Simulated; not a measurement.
**Ir: stress in a strained cell**

Aim: deform Ir (zz strain of +2 %) and compute stress, forces and field gradients with LAPW, PAW and all-electron datasets made for the crystal.

Computed with an electronic-structure code (DFT PBEsol, scalar-relativistic, unless a step's input says otherwise).

## (1) The structure to begin with

The structure is cubic, space group Fm-3m (No. 225). Conventional cell: a = 3.839 Å, b = 3.839 Å, c = 3.839 Å, α = 90.00°, β = 90.00°, γ = 90.00°. Around Ir (site symmetry m-3m) lie 12 Ir at 2.71 Å.

As a file:

```
Ir
1.0
     0.00000    1.91970    1.91970
     1.91970    0.00000    1.91970
     1.91970    1.91970    0.00000
Ir
1
Cartesian
  0.0000 0.0000 0.0000
```

## (2) The deformed structure

Space group Fm-3m before, I4/mmm after.

## (3) All-electron LAPW

Contents of input.yaml:

```yaml
crystal:
  lattice:
    - [0.0, 1.9197, 1.958094]
    - [1.9197, 0.0, 1.958094]
    - [1.9197, 1.9197, 0.0]
  atoms:
    - { symbol: Ir, position: [0.0, 0.0, 0.0] }
kpoints:
  mp_grid: { grid: [15, 15, 15] }
  band_path:
    path:
      - [0.0, 0.0, 0.0]
      - [0.0, 0.5, 0.5]
      - [0.25, 0.75, 0.5]
      - [0.0, 0.5, 0.0]
      - [0.0, 0.0, 0.0]
      - [0.5, 0.5, 0.0]
      - [0.3701460977, 0.6298539023, 0.0]
      - [-0.3701460977, 0.3701460977, 0.0]
      - [0.0, 0.0, 0.0]
    npoints: 5
scf:
  occupations: { method: fermi_dirac, width: 0.05 }
hamiltonian:
  xc: pbesol
  pseudopotentials: { kind: all_electron, lapw: { basis_error: 0.0005 } }
output:
  forces: true
  stress: true
  eigenvalues: true
```

Launch:

```bash
$ dft run input.yaml --threads 1 --pin off --max-ram 3072MiB --backend cpu --events-out ev --progress --plain --runs-dir out
```

The program printed, shortened:

```text
LAPW: plane waves up to 8.939 Å⁻¹, error target 5.0e-4 eV per atom; small_component_spin mean_spin; Ir in spheres of 1.357 Å, 41 of its electrons in bands, Dirac shells []
[...]
Pseudopotentials: kind: all_electron
Pseudopotential: Ir, LAPW, valence charge 41, Koelling and Harmon's equation, gaussian nucleus
Functional definition: PBEsol
[...]
Crystal: 1 atoms, lattice volume = 14.432 Å³
Basis set: ecut = 304.44671910126976 eV, 169 PW (Γ), exchange–correlation at level 2
Bands: 25, of which v1, the nominal top of the filled ones, is band 21 counted from 1 (20 counted from 0)
Symmetry: 16 space group operations
Space group: I4/mmm (ITA 139), of the structure as read, at distance tolerance 2.4e-5 Å
k-points: 288 of 3375
[...]
SCF iter   1: F=—  HF=-484889.808957 eV  |F-HF|=—  |Δ(HF+E_count)|=         —  Δρ=1.88e-2  dr2=2.12e-2  ethr=5.13e-5  ⟨swp⟩=3.1  Hψ=46646  notcnv=0
[...]
the basis was enlarged: its passes take 1.1 MiB over the memory plan, 1 of 1 planned eigensolver slots
[...]
SCF iter   8: F=-484889.719299 eV  HF=-484889.719299 eV  |F-HF|=1.92e-8  |Δ(HF+E_count)|=   6.46e-8  Δρ=1.39e-5  dr2=2.55e-8  ethr=8.13e-10  ⟨swp⟩=2.0  Hψ=20869  notcnv=0
[...]
NSCF: frozen V_eff on 41 k-points
SCF converged after 8 iterations
Free energy (F): -484889.719299 eV
[...]
E sigma→0 (E₀):  -484889.715197 eV
Entropy (-TS):   -0.008204 eV (-8.204 meV/atom)
Fermi energy:    31.113592 eV
[...]
--- Forces (eV/Å), atoms counted from 1 ---
  atom   1  Ir    -0.00000000    -0.00000000     0.00000000
[...]
--- Stress (GPa, compression-positive) ---
       -7.282349       0.000000       0.000000
        0.000000      -7.282349      -0.000000
        0.000000      -0.000000     -14.695135
  P = ⅓ Tr σ = -9.7533 GPa (-97.533 kbar)
--- Band table (eV; the first three rows and the last of 288) ---
  k-point 0: bands = ["-254.2516", "-254.2516", "-254.2506", "-254.2120", "-254.2077", "-61.7793", "-26.1538", "-26.1143", "-26.1143", "-26.1129", "-26.0998", "-26.0961", "-26.0961", "-18.2557", "-18.2366", "-18.2366", "20.1026", "27.1137", "27.3696", "27.3696", "29.7399", "30.0812", [...]
[...]
```

Wall time 42 s (1 thread of Arm Neoverse V1, shared host); peak memory 0.54 GiB.

In short: pressure -9.75 GPa; no gap.

## (4) PAW on the default files

Contents of input.yaml:

```yaml
crystal:
  lattice:
    - [0.0, 1.9197, 1.958094]
    - [1.9197, 0.0, 1.958094]
    - [1.9197, 1.9197, 0.0]
  atoms:
    - { symbol: Ir, position: [0.0, 0.0, 0.0] }
kpoints:
  mp_grid: { grid: [15, 15, 15] }
scf:
  occupations: { method: fermi_dirac, width: 0.05 }
hamiltonian:
  xc: pbesol
  pseudopotentials: { kind: paw }
output:
  forces: true
  stress: true
  eigenvalues: true
  efg: { contact_densities: true }
```

Launch:

```bash
$ dft run input.yaml --threads 1 --pin off --max-ram 3072MiB --backend cpu --events-out ev --progress --plain --runs-dir out
```

The program printed, shortened:

```text
Ir: output.efg is read without spin–orbit coupling, which moves field gradients at and beside such atoms by some per cent and up to a factor of two; PAW files take it under magnetization.noncollinear and magnetization.spin_orbit
[...]
Pseudopotentials: kind: paw
Pseudopotential: Ir, paw, valence charge 17, recommended cutoff 420 eV (normal)
Functional definition: PBEsol
[...]
Crystal: 1 atoms, lattice volume = 14.432 Å³
Basis set: ecut = 420 eV, 283 PW (Γ), exchange–correlation on 40×40×40 points (8 copies of the dense FFT grid, shifted against one another)
Bands: 13, of which v1, the nominal top of the filled ones, is band 9 counted from 1 (8 counted from 0)
Symmetry: 16 space group operations
Space group: I4/mmm (ITA 139), of the structure as read, at distance tolerance 2.4e-5 Å
k-points: 288 of 3375
[...]
SCF converged after 6 iterations
Free energy (F): -11799.027868 eV
[...]
E sigma→0 (E₀):  -11799.023766 eV
Entropy (-TS):   -0.008204 eV (-8.204 meV/atom)
Fermi energy:    25.059037 eV
[...]
--- Forces (eV/Å), atoms counted from 1 ---
  atom   1  Ir    -0.00000000     0.00000000    -0.00000000
[...]
--- Stress (GPa, compression-positive) ---
       -7.252599       0.000000       0.000000
        0.000000      -7.252599       0.000000
        0.000000      -0.000000     -14.667462
  P = ⅓ Tr σ = -9.7242 GPa (-97.242 kbar)
--- PAW observables at the nuclei: V_zz in 10²¹ V/m², potentials from the cell's mean, atoms counted from 1 ---
  atom   1  Ir V_zz =    +1.467708   η = 0.0000   by run symmetry: allowed
            electrostatic potential = -15797.457778 V   contact ρ = 11152091.984341 e/Å³
--- Band table (eV; the first three rows and the last of 288) ---
  k-point 0: bands = ["-67.8299", "-24.3094", "-24.2901", "-24.2901", "14.0429", "21.0565", "21.3124", "21.3124", "23.6843", "24.0259", "38.6456", "43.6303", "44.2321"]
[...]
```

It took 5 s on 1 thread of Arm Neoverse V1, shared host; peak memory 0.37 GiB.

Read from it: pressure -9.72 GPa; no gap; Vzz Ir 1.47 (η = 0.00) (10²¹ V/m²).

## (5) All-electron PAW on datasets made for the crystal

input.yaml, as its differences from that of step 4:

```diff
@@ -13,3 +13,3 @@
   xc: pbesol
-  pseudopotentials: { kind: paw }
+  pseudopotentials: { kind: all_electron, datasets: crystal }
 output:
```

Launch:

```bash
$ dft run input.yaml --threads 1 --pin off --max-ram 3072MiB --backend cpu --events-out ev --progress --plain --runs-dir out
```

The program printed, shortened:

```text
[...]
Ir: output.efg is read without spin–orbit coupling, which moves field gradients at and beside such atoms by some per cent and up to a factor of two; PAW files take it under magnetization.noncollinear and magnetization.spin_orbit
[...]
Pseudopotentials: kind: all_electron
Pseudopotential: Ir, paw, valence charge 17, recommended cutoff 300 eV (normal), Koelling and Harmon's equation, gaussian nucleus
Functional definition: PBEsol
[...]
Crystal: 1 atoms, lattice volume = 14.432 Å³
Basis set: ecut = 300 eV, 169 PW (Γ), exchange–correlation on 32×32×32 points (8 copies of the dense FFT grid, shifted against one another)
Bands: 13, of which v1, the nominal top of the filled ones, is band 9 counted from 1 (8 counted from 0)
Symmetry: 16 space group operations
Space group: I4/mmm (ITA 139), of the structure as read, at distance tolerance 2.4e-5 Å
k-points: 288 of 3375
[...]
In the spheres:  the bands' charges fall short by 3.2e-7 e at most (sound up to 1e-3)
Fermi energy:    31.113575 eV
[...]
  The terms above E_closure are by the made datasets' own strengths, without shells solved beside the bands.
--- Forces (eV/Å), atoms counted from 1 ---
  atom   1  Ir    -0.00000000    -0.00000000    -0.00000000
[...]
--- Stress (GPa, compression-positive) ---
       -7.280306       0.000000       0.000000
        0.000000      -7.280306       0.000000
        0.000000       0.000000     -14.692592
  P = ⅓ Tr σ = -9.7511 GPa (-97.511 kbar)
--- PAW observables at the nuclei: V_zz in 10²¹ V/m², potentials from the cell's mean, atoms counted from 1 ---
  atom   1  Ir V_zz =    +1.461545   η = 0.0000   by run symmetry: allowed
            electrostatic potential = -15794.510387 V   contact ρ = 11145725.617757 e/Å³
--- Band table (eV; the first three rows and the last of 288) ---
  k-point 0: bands = ["-61.7793", "-18.2556", "-18.2366", "-18.2366", "20.1025", "27.1136", "27.3696", "27.3696", "29.7399", "30.0811", "44.6955"]
[...]
```

Wall time 16 s (1 thread of Arm Neoverse V1, shared host); peak memory 0.49 GiB.

Read from it: pressure -9.75 GPa; no gap; Vzz Ir 1.46 (η = 0.00) (10²¹ V/m²).

## (6) Side by side

Stress (GPa, compression positive):

| method | xx | yy | zz | yz | xz | xy |
| --- | --- | --- | --- | --- | --- | --- |
| LAPW | -7.28 | -7.28 | -14.70 | 0.00 | 0.00 | 0.00 |
| PAW | -7.25 | -7.25 | -14.67 | 0.00 | 0.00 | 0.00 |
| crystal datasets | -7.28 | -7.28 | -14.69 | 0.00 | 0.00 | 0.00 |

| method | pressure (GPa) | Vzz Ir (10²¹ V/m²) | SCF cycles, all passes |
| --- | --- | --- | --- |
| LAPW | -9.75 | – | 8 |
| PAW | -9.72 | 1.47 | 6 |
| crystal datasets | -9.75 | 1.46 | 7 |

## (7) Results

| quantity | value |
| --- | --- |
| pressure | LAPW -9.75, PAW -9.72, crystal datasets -9.75 GPa |
| largest shear or deviatoric stress (LAPW) | 4.94 GPa |

What this shows: The largest part of the stress beyond the pressure is 4.94 GPa in size, in the zz component. No run of the undeformed cell stands beside it, so the pressure holds what the given cell had before the change. PAW: stress within 0.03 GPa of LAPW. Crystal datasets: stress within 0.01 GPa of LAPW. Spin-orbit coupling is left out, though the cell holds Ir; in elements this heavy it can shift bands and gaps by tenths of an eV.
